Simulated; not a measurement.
# Zr3N2: lattice vibrations and screening, part 2 of 4

The task, for Zr3N2: relax the cell, tighten the relaxation for response calculations, compute the phonons at Γ and, if it has a gap, its response to an electric field and read the electric field gradients at the nuclei.

DFT LDA, scalar-relativistic, plane waves, PAW.

### Step 4. The relaxation

The input, input.yaml:

```yaml
crystal:
  lattice:
    - [2.7807371694, 1.6054593533, 5.1646050986]
    - [-2.7807371694, 1.6054593533, 5.1646050986]
    - [0.0, -3.2109187066, 5.1646050986]
  atoms:
    - { symbol: Zr, position: [0.424985313, 0.075014687, 0.75] }
    - { symbol: Zr, position: [0.075014687, 0.75, 0.424985313] }
    - { symbol: Zr, position: [0.75, 0.424985313, 0.075014687] }
    - { symbol: Zr, position: [0.25, 0.575014687, 0.924985313] }
    - { symbol: Zr, position: [0.924985313, 0.25, 0.575014687] }
    - { symbol: Zr, position: [0.575014687, 0.924985313, 0.25] }
    - { symbol: "N", position: [0.3386526658, 0.3386526658, 0.3386526658] }
    - { symbol: "N", position: [0.1613473342, 0.1613473342, 0.1613473342] }
    - { symbol: "N", position: [0.8386526658, 0.8386526658, 0.8386526658] }
    - { symbol: "N", position: [0.6613473342, 0.6613473342, 0.6613473342] }
basis:
  ecutwfc: 420
kpoints:
  mp_grid: { grid: [12, 12, 12] }
hamiltonian:
  xc: lda
scf:
  occupations: { method: gaussian, width: 0.1 }
output:
  forces: true
  stress: true
  eigenvalues: true
relax:
  adjacent_minimum: "off"
  f_tol: 0.005
  max_steps: 80
  cell: { stress_tol: 0.05 }
```

Started as:

```bash
> dft run input.yaml --threads 4 --pin off --max-ram 12288MiB --backend cpu --events-out ev --progress --plain --runs-dir out
```

Standard output:

```text
Warning: RAYON_NUM_THREADS=4 ignored (pool sized by the plan → 4); use --threads N
Engine: dft, x86_64-unknown-linux-gnu
Pseudopotentials: kind: paw
Pseudopotential: Zr, paw, valence charge 12, recommended cutoff 420 eV (normal), Zr.paw
Pseudopotential: N, paw, valence charge 5, recommended cutoff 420 eV (normal), N.paw
Functional definition: SPW92
  exchange = slater_x
  correlation = pw_c
Crystal: 10 atoms, lattice volume = 138.340 Å³
Basis set: ecut = 420 eV, 2699 PW (Γ)
Bands: 56, of which v1, the nominal top of the filled ones, is band 46 counted from 1 (45 counted from 0)
Symmetry: 12 space group operations
Space group: R-3c (ITA 167), of the structure as read, at distance tolerance 5.2e-5 Å
k-points: 189 of 1728
Non-local potential: Zr, projectors of the file, l = 0: 3, l = 1: 2, l = 2: 2, l = 3: 2
Non-local potential: N, projectors of the file, l = 0: 2, l = 1: 2, l = 2: 1
PAW form: soft (Blöchl's): semilocal exchange-correlation on the pseudo side does not see the compensation charge
PAW frozen core: Zr, regenerated for the run's functional, and the local potential with it (the file was generated under x = pbe(κ = 0.804, μ = 0.2195149727645171), c = pbe(β = 0.06672455060314922))
PAW frozen core: N, regenerated for the run's functional, and the local potential with it (the file was generated under x = pbe(κ = 0.804, μ = 0.2195149727645171), c = pbe(β = 0.06672455060314922))
PAW one-centre angular grid: Zr, 590 points (default); XC on 64 Gauss nodes
PAW one-centre angular grid: N, 110 points (default); XC on 64 Gauss nodes
Initial density: superposition of atomic densities (neutral atoms: chi_scale 0, normalization atom), corrected by the library's trained network
Initial wavefunctions: pseudopotential atomic-orbital guess
Functional: x = slater, c = lda
SCF iter   1: F=—  HF=-25976.647166 eV  |F-HF|=—  |Δ(HF+E_count)|=         —  Δρ=6.66e-3  dr2=1.94e-2  ethr=1.77e-3  ⟨swp⟩=5.4  Hψ=41424  notcnv=0
preconditioner: auto → Kerker (q_TF=auto, 2.549 Å⁻¹)  [metal: Δε(μ)=0.013 eV  Ē_g=17.139 eV  σ=0.100 eV  W_gap=0.07  n_scr=34 (ndim 8)  ℏωp=28.2 eV  f_vac=0.000  D(μ)=3.92/eV (n_scr^D=26)]
SCF iter   2: F=—  HF=-25976.643666 eV  |F-HF|=—  |Δ(HF+E_count)|=   3.50e-3  Δρ=3.76e-3  dr2=6.79e-3  ethr=2.11e-5  ⟨swp⟩=1.9  Hψ=16551  notcnv=0  defer=2
SCF iter   3: F=—  HF=-25976.642912 eV  |F-HF|=—  |Δ(HF+E_count)|=   7.54e-4  Δρ=5.25e-4  dr2=3.87e-4  ethr=7.38e-6  ⟨swp⟩=2.0  Hψ=17548  notcnv=0  defer=2
SCF iter   4: F=—  HF=-25976.642842 eV  |F-HF|=—  |Δ(HF+E_count)|=   7.00e-5  Δρ=2.11e-4  dr2=5.41e-5  ethr=4.20e-7  ⟨swp⟩=2.0  Hψ=13339  notcnv=0  defer=2
SCF iter   5: F=—  HF=-25976.643075 eV  |F-HF|=—  |Δ(HF+E_count)|=   2.33e-4  Δρ=4.90e-5  dr2=3.26e-6  ethr=5.88e-8  ⟨swp⟩=2.0  Hψ=13184  notcnv=0  defer=2
SCF iter   6: F=—  HF=-25976.643074 eV  |F-HF|=—  |Δ(HF+E_count)|=   8.45e-7  Δρ=1.10e-5  dr2=1.24e-7  ethr=3.55e-9  ⟨swp⟩=2.0  Hψ=13909  notcnv=0  defer=2
SCF iter   7: F=-25976.643074 eV  HF=-25976.643074 eV  |F-HF|=4.38e-9  |Δ(HF+E_count)|=   2.34e-8  Δρ=2.55e-6  dr2=1.00e-8  ethr=1.09e-10  ⟨swp⟩=9.2  Hψ=35658  notcnv=0
SCF 1 converged in 7 iterations: F = -25976.643074 eV  dr2 = 1.00e-8
relax step   1: F+E_penalty+E_count = -25976.64307376 eV  Δ(F+E_penalty+E_count) = +0.000e0 eV  max|allowed force component| = 9.945e-3 eV/Å  Δτ_max = 0.0000 Å  P = -0.137 GPa  Ω = 138.340 Å³  (7 SCF iters, dr2 threshold 1.00e-7 eV, accepted)
Crystal: 10 atoms, lattice volume = 138.154 Å³
Basis set: ecut = 420 eV, 2705 PW (Γ)
Initial density: handed on by an earlier stage of this run
Initial wavefunctions: those handed on with the density
iter 1 solved again at ethr=2.63e-7 eV; its pass at ethr=3.10e-3 eV (dr2=2.42e-4 eV) is discarded
SCF iter   1: F=—  HF=-25976.642934 eV  |F-HF|=—  |Δ(HF+E_count)|=         —  Δρ=4.08e-4  dr2=2.58e-4  ethr=2.63e-7  ⟨swp⟩=3.0  Hψ=48074  notcnv=0
preconditioner: auto → Kerker (q_TF=auto, 2.550 Å⁻¹)  [metal: Δε(μ)=0.020 eV  Ē_g=17.140 eV  σ=0.100 eV  W_gap=0.11  n_scr=34 (ndim 8)  ℏωp=28.3 eV  f_vac=0.000  D(μ)=3.96/eV (n_scr^D=26)]
SCF iter   2: F=—  HF=-25976.642879 eV  |F-HF|=—  |Δ(HF+E_count)|=   5.56e-5  Δρ=2.40e-4  dr2=1.00e-4  ethr=2.63e-7  ⟨swp⟩=1.0  Hψ=10584  notcnv=0
SCF iter   3: F=—  HF=-25976.642843 eV  |F-HF|=—  |Δ(HF+E_count)|=   3.54e-5  Δρ=4.31e-5  dr2=2.28e-6  ethr=1.09e-7  ⟨swp⟩=2.0  Hψ=14082  notcnv=0
SCF iter   4: F=—  HF=-25976.642843 eV  |F-HF|=—  |Δ(HF+E_count)|=   7.01e-7  Δρ=1.94e-5  dr2=6.27e-7  ethr=3.17e-10  ⟨swp⟩=6.1  Hψ=40767  notcnv=0
SCF iter   5: F=-25976.642842 eV  HF=-25976.642842 eV  |F-HF|=3.48e-9  |Δ(HF+E_count)|=   1.31e-7  Δρ=4.09e-6  dr2=1.43e-8  ethr=3.17e-10  ⟨swp⟩=4.0  Hψ=31147  notcnv=0
SCF 2 converged in 5 iterations: F = -25976.642842 eV  dr2 = 1.43e-8
relax step   2: F+E_penalty+E_count = -25976.64284239 eV  Δ(F+E_penalty+E_count) = +2.314e-4 eV  max|allowed force component| = 2.210e-2 eV/Å  Δτ_max = 0.0013 Å  P = +0.139 GPa  Ω = 138.154 Å³  energy of the carried Pulay correction = +3.942e-4 eV  (5 SCF iters, dr2 threshold 2.92e-7 eV, rejected (line search))
Crystal: 10 atoms, lattice volume = 138.248 Å³
iter 1 solved again at ethr=1.26e-7 eV; its pass at ethr=3.10e-3 eV (dr2=1.16e-4 eV) is discarded
SCF iter   1: F=—  HF=-25976.643234 eV  |F-HF|=—  |Δ(HF+E_count)|=         —  Δρ=2.86e-4  dr2=1.25e-4  ethr=1.26e-7  ⟨swp⟩=3.0  Hψ=47659  notcnv=0
preconditioner: auto → Kerker (q_TF=auto, 2.549 Å⁻¹)  [metal: Δε(μ)=0.013 eV  Ē_g=17.139 eV  σ=0.100 eV  W_gap=0.07  n_scr=34 (ndim 8)  ℏωp=28.2 eV  f_vac=0.000  D(μ)=3.93/eV (n_scr^D=26)]
SCF iter   2: F=—  HF=-25976.643206 eV  |F-HF|=—  |Δ(HF+E_count)|=   2.73e-5  Δρ=1.69e-4  dr2=4.76e-5  ethr=1.26e-7  ⟨swp⟩=1.0  Hψ=10584  notcnv=0
SCF iter   3: F=—  HF=-25976.643192 eV  |F-HF|=—  |Δ(HF+E_count)|=   1.45e-5  Δρ=2.71e-5  dr2=1.24e-6  ethr=5.18e-8  ⟨swp⟩=2.0  Hψ=14154  notcnv=0
SCF iter   4: F=—  HF=-25976.643433 eV  |F-HF|=—  |Δ(HF+E_count)|=   2.41e-4  Δρ=1.44e-5  dr2=2.36e-7  ethr=1.35e-9  ⟨swp⟩=2.0  Hψ=14679  notcnv=0
SCF iter   5: F=—  HF=-25976.643433 eV  |F-HF|=—  |Δ(HF+E_count)|=   5.53e-8  Δρ=2.81e-6  dr2=6.50e-9  ethr=2.57e-10  ⟨swp⟩=2.0  Hψ=14710  notcnv=0
SCF iter   6: F=—  HF=-25976.643433 eV  |F-HF|=—  |Δ(HF+E_count)|=  6.11e-10  Δρ=4.32e-7  dr2=4.46e-10  ethr=7.07e-12  ⟨swp⟩=2.2  Hψ=15421  notcnv=0
SCF iter   7: F=-25976.643433 eV  HF=-25976.643433 eV  |F-HF|=1.82e-11  |Δ(HF+E_count)|=  1.13e-10  Δρ=1.00e-7  dr2=1.91e-11  ethr=1.00e-12  ⟨swp⟩=4.2  Hψ=33180  notcnv=0
SCF 3 converged in 7 iterations: F = -25976.643433 eV  dr2 = 1.91e-11
relax step   3: F+E_penalty+E_count = -25976.64343292 eV  Δ(F+E_penalty+E_count) = -3.592e-4 eV  max|allowed force component| = 7.011e-3 eV/Å  Δτ_max = 0.0005 Å  P = +0.004 GPa  Ω = 138.248 Å³  energy of the carried Pulay correction = +1.948e-4 eV  (7 SCF iters, accepted)
Crystal: 10 atoms, lattice volume = 138.249 Å³
iter 1 solved again at ethr=1.59e-10 eV; its pass at ethr=3.10e-3 eV (dr2=1.47e-7 eV) is discarded
SCF iter   1: F=—  HF=-25976.643435 eV  |F-HF|=—  |Δ(HF+E_count)|=         —  Δρ=1.20e-5  dr2=1.53e-7  ethr=1.59e-10  ⟨swp⟩=2.2  Hψ=46442  notcnv=0
preconditioner: auto → Kerker (q_TF=auto, 2.549 Å⁻¹)  [metal: Δε(μ)=0.014 eV  Ē_g=17.138 eV  σ=0.100 eV  W_gap=0.08  n_scr=34 (ndim 8)  ℏωp=28.2 eV  f_vac=0.000  D(μ)=3.93/eV (n_scr^D=26)]
SCF iter   2: F=—  HF=-25976.643435 eV  |F-HF|=—  |Δ(HF+E_count)|=   2.66e-8  Δρ=6.95e-6  dr2=5.60e-8  ethr=1.59e-10  ⟨swp⟩=1.0  Hψ=10585  notcnv=0
SCF iter   3: F=—  HF=-25976.643435 eV  |F-HF|=—  |Δ(HF+E_count)|=   1.40e-8  Δρ=2.95e-6  dr2=1.24e-8  ethr=6.09e-11  ⟨swp⟩=2.0  Hψ=14415  notcnv=0
SCF iter   4: F=-25976.643435 eV  HF=-25976.643435 eV  |F-HF|=1.60e-10  |Δ(HF+E_count)|=   2.98e-9  Δρ=5.74e-7  dr2=3.90e-10  ethr=3.34e-12  ⟨swp⟩=2.6  Hψ=34703  notcnv=0
SCF 4 converged in 4 iterations: F = -25976.643435 eV  dr2 = 3.90e-10
relax step   4: F+E_penalty+E_count = -25976.64343533 eV  Δ(F+E_penalty+E_count) = -2.409e-6 eV  max|allowed force component| = 4.394e-3 eV/Å  Δτ_max = 0.0002 Å  P = +0.002 GPa  Ω = 138.249 Å³  energy of the carried Pulay correction = +1.931e-4 eV  (4 SCF iters, dr2 threshold 3.07e-9 eV, accepted)
Initial wavefunctions: pseudopotential atomic-orbital guess (no wavefunctions were taken with the density)
iter 1 solved again at ethr=5.26e-8 eV; its pass at ethr=3.10e-3 eV (dr2=4.84e-5 eV) is discarded
SCF iter   1: F=—  HF=-25976.643006 eV  |F-HF|=—  |Δ(HF+E_count)|=         —  Δρ=5.16e-6  dr2=5.10e-9  ethr=5.26e-8  ⟨swp⟩=3.2  Hψ=71435  notcnv=0
eigensolver tolerance schedule: the retry pair's looser diagonalisation over-reported the residual by 9490.63 of it (diagonalisation noise at 0.19 of the residual, at the tolerance the schedule requests for it); recorded, not acted on — ethr = c·dr2/N_el stays at c = 1.0e-1
SCF iter   2: F=—  HF=-25976.643245 eV  |F-HF|=—  |Δ(HF+E_count)|=   2.40e-4  Δρ=2.64e-6  dr2=1.18e-9  ethr=5.54e-12  ⟨swp⟩=2.9  Hψ=20243  notcnv=0
SCF iter   3: F=—  HF=-25976.643245 eV  |F-HF|=—  |Δ(HF+E_count)|=   1.26e-9  Δρ=6.28e-7  dr2=1.08e-10  ethr=1.29e-12  ⟨swp⟩=2.0  Hψ=12317  notcnv=0
SCF iter   4: F=-25976.643245 eV  HF=-25976.643245 eV  |F-HF|=3.64e-12  |Δ(HF+E_count)|=  4.73e-11  Δρ=6.35e-8  dr2=7.81e-12  ethr=1.00e-12  ⟨swp⟩=6.3  Hψ=36279  notcnv=0
SCF 5 converged in 4 iterations: F = -25976.643245 eV  dr2 = 7.81e-12
relax step   5: F+E_penalty+E_count = -25976.64324538 eV  Δ(F+E_penalty+E_count) = +1.899e-4 eV  max|allowed force component| = 4.396e-3 eV/Å  Δτ_max = 0.0000 Å  P = +0.000 GPa  Ω = 138.249 Å³  stress off target by 8.76e-4 GPa  SCF on the basis re-selected at this cell (its energy is not comparable with the rows above)  (4 SCF iters)
basis re-selected at this cell: Δ(F+E_penalty+E_count) = +1.899e-4 eV, ΔP = -0.002 GPa vs the last step (what re-selecting the basis moved, of the pressure what is left beyond the Pulay correction that the steps carried, after the strain that the cell walked since its last selection, with what the two solves' SCF thresholds leave and, on support functions, any second-order correction that the steps lacked; it is no measure of the basis error at this ecutwfc). This SCF's stress stands 8.76e-4 GPa from its target on what of the cell is left free (relax.cell.stress_tol is 5.00e-2 GPa) and its largest allowed force component is 4.40e-3 eV/Å (relax.f_tol is 5.00e-3 eV/Å): within both
SCF converged after 4 iterations
Free energy (F): -25976.643245 eV
Harris-Foulkes:  -25976.643245 eV  (|F-HF|=3.64e-12)
Internal energy: -25976.623612 eV  (E = F + TS)
E sigma→0 (E₀):  -25976.633429 eV
Entropy (-TS):   -0.019634 eV (-1.963 meV/atom)
Fermi energy:    16.109283 eV
--- Per-component energies (eV) ---
  E_band       = -285.580498
  E_kinetic    = 2548.441163
  E_local      = -3900.735627  (includes V_loc(G=0)·N_el)
  E_nonlocal   = 684.177817
  E_hartree    = 1212.986525
  E_xc         = -1213.799046
  E_vxc        = -1464.739587  (∫ρ·V_xc dr)
  E_paw        = -17565.286865  (= ΣΔE_a)
  E_vpaw       = -578.697736  (= ΣTr[D̂ρ^β])
  E_aug_tail   = 0.000498  (compensation charges beyond the density's cutoff)
  E_ewald      = -7744.950659
  E_core_change = 2.542582  (= ΣΔE_core)
  E_smearing   = -0.019634  (= −TS)
  E_closure    = 0.000000  (closes the sum)
  Σ components = -25976.643245   (vs F -25976.643245, Δ=0.00e0)
--- Forces (eV/Å), atoms counted from 1 ---
  atom   1  Zr    -0.00088182    -0.00000000    -0.00000000
  atom   2  Zr     0.00044091     0.00076368     0.00000000
  atom   3  Zr     0.00044091    -0.00076368    -0.00000000
  atom   4  Zr    -0.00044091     0.00076368     0.00000000
  atom   5  Zr    -0.00044091    -0.00076368    -0.00000000
  atom   6  Zr     0.00088182     0.00000000     0.00000000
  atom   7  N      0.00000000    -0.00000000     0.00439554
  atom   8  N     -0.00000000     0.00000000    -0.00439554
  atom   9  N      0.00000000    -0.00000000     0.00439554
  atom  10  N      0.00000000     0.00000000    -0.00439554
  max |Σ_I F_I| component: 1.79e-17 eV/Å
--- Stress (GPa, compression-positive) ---
        0.000170      -0.000000      -0.000000
       -0.000000       0.000170       0.000000
       -0.000000       0.000000       0.000876
  P = ⅓ Tr σ = 0.0004 GPa (0.004 kbar)
--- Band table (eV; the first three rows and the last of 189) ---
  k-point 0: bands = ["-32.2916", "-32.1128", "-32.0878", "-32.0878", "-32.0754", "-32.0754", "-11.2622", "-10.9804", "-10.8150", "-10.8150", "-10.6668", "-10.6668", "-10.6072", "-10.5164", "-10.4498", "-10.0971", "-10.0971", "-10.0934", "-10.0934", "-9.9989", "-9.9989", "-9.8860", "-9.8860", "-9.8726", "0.8700", "1.8447", "2.2848", "2.8886", "9.5957", "10.0785", "10.0785", "11.0096", "11.0096", "11.4330", "12.4324", "12.4512", "12.4512", "12.7448", "12.7448", "12.9260", "13.3601", "15.8028", "15.8028", "16.1821", "16.2489", "16.2489", "16.6739", "16.9383", "16.9383", "16.9860", "17.4039", "17.4039", "18.0208", "18.0208", "19.3457", "19.3457"]
  k-point 1: bands = ["-32.2880", "-32.1119", "-32.0913", "-32.0893", "-32.0759", "-32.0746", "-11.2509", "-11.0082", "-10.8338", "-10.7748", "-10.7198", "-10.6746", "-10.5458", "-10.4833", "-10.4226", "-10.1399", "-10.1033", "-10.0882", "-10.0687", "-10.0155", "-10.0048", "-9.9082", "-9.8873", "-9.8768", "0.9071", "1.8488", "2.2678", "2.8583", "9.6493", "10.1070", "10.1196", "10.9728", "11.0342", "11.4204", "12.3425", "12.3934", "12.4278", "12.7352", "12.7550", "12.8786", "13.4718", "15.6665", "15.7425", "15.9436", "16.1327", "16.4668", "16.6280", "16.8044", "16.9543", "16.9810", "17.5049", "17.7920", "18.0334", "18.0905", "19.2525", "19.2800"]
  k-point 2: bands = ["-32.2775", "-32.1106", "-32.0996", "-32.0922", "-32.0781", "-32.0734", "-11.2180", "-11.0492", "-10.8808", "-10.7753", "-10.7336", "-10.6366", "-10.4580", "-10.4122", "-10.3650", "-10.1929", "-10.1206", "-10.0910", "-10.0678", "-10.0427", "-10.0308", "-9.9597", "-9.8947", "-9.8872", "1.0134", "1.8624", "2.2185", "2.7707", "9.8018", "10.1887", "10.2331", "10.9020", "11.1069", "11.3676", "12.1420", "12.2523", "12.3557", "12.6941", "12.7321", "12.7875", "13.7076", "15.4045", "15.5657", "15.7368", "15.9665", "16.0959", "16.7591", "16.9539", "17.0178", "17.0445", "17.7079", "18.2072", "18.2239", "18.3243", "19.1791", "19.1989"]
  k-point 188: bands = ["-32.2031", "-32.2031", "-32.0817", "-32.0817", "-32.0817", "-32.0817", "-10.9469", "-10.9469", "-10.6298", "-10.6298", "-10.6298", "-10.6298", "-10.5965", "-10.5965", "-10.3317", "-10.3317", "-10.2133", "-10.2133", "-10.2133", "-10.2133", "-9.9463", "-9.9463", "-9.9463", "-9.9463", "1.7386", "1.7386", "2.1638", "2.1638", "10.8113", "10.8113", "10.9496", "10.9496", "10.9496", "10.9496", "11.9883", "11.9883", "11.9883", "11.9883", "12.0188", "12.0188", "15.0564", "15.0564", "15.5441", "15.5441", "15.5441", "15.5441", "17.0902", "17.0902", "18.1598", "18.1598", "18.1598", "18.1598", "19.8041", "19.8041", "19.8041", "19.8041"]
--- Relaxed structure (4 steps of the walk, 3 accepted, 1 SCFs on fresh bases) ---
  F+E_penalty+E_count = -25976.64324538 eV   max|allowed force component| = 4.396e-3 eV/Å   (the final SCF, on the basis selected at the relaxed cell)
  cell:  # Å, volume = 138.2488 Å³
    - [2.7812593198368276, 1.6057608169939477, 5.159263956749792]
    - [-2.7812593198368276, 1.6057608169939477, 5.159263956749792]
    - [-1.6177291897023682e-19, -3.211521633987896, 5.159263956749792]
  atoms:
    - { symbol: Zr, position: [0.4248973948759652, 0.07510260512403483, 0.75] }
    - { symbol: Zr, position: [0.07510260512403488, 0.75, 0.42489739487596506] }
    - { symbol: Zr, position: [0.7499999999999999, 0.4248973948759651, 0.07510260512403472] }
    - { symbol: Zr, position: [0.25, 0.5751026051240349, 0.9248973948759651] }
    - { symbol: Zr, position: [0.9248973948759651, 0.25000000000000006, 0.5751026051240348] }
    - { symbol: Zr, position: [0.5751026051240349, 0.9248973948759652, 0.24999999999999994] }
    - { symbol: N, position: [0.33867762721374073, 0.33867762721374073, 0.33867762721374073] }
    - { symbol: N, position: [0.16132237278625922, 0.16132237278625922, 0.16132237278625922] }
    - { symbol: N, position: [0.8386776272137406, 0.8386776272137406, 0.8386776272137405] }
    - { symbol: N, position: [0.6613223727862593, 0.6613223727862593, 0.6613223727862592] }
```

It took 84 s on 4 threads of Oxide Virtual Turin-like (Zen 5), shared host; peak memory 1.4 GiB.

Step by step:

```
step  E - E(step 1) (eV/cell)  largest force component (eV/Å)  pressure (GPa)  volume (Å³)
   1                   0.0000                          0.0099           -0.14       138.34
   2                   0.0002                          0.0221            0.14       138.15
   3                  -0.0004                          0.0070            0.00       138.25
   4                  -0.0004                          0.0044            0.00       138.25
   5                  -0.0002                          0.0044            0.00       138.25
```

Step 1 is the start. Step 5 repeats the geometry before it on a plane-wave basis chosen anew for that cell, so its energy need not be comparable with the rows above. Step 2 was tried and not accepted.

Lengths and angles in the start's conventional setting:

|  | before | after | change |
| --- | --- | --- | --- |
| a (Å) | 5.561 | 5.563 | 0.0 % |
| b (Å) | 5.561 | 5.563 | 0.0 % |
| c (Å) | 15.494 | 15.478 | -0.1 % |
| volume (Å³/atom) | 13.83 | 13.82 | -0.1 % |
| shortest distance (Å) | 2.233 | 2.232 | 0.0 % |
| space group (0.01 Å) | R-3c | R-3c | same |

The run keeps the 12 symmetry operations of the start, so it could not have lowered the symmetry.

(Part 2 of 4 ends here.)
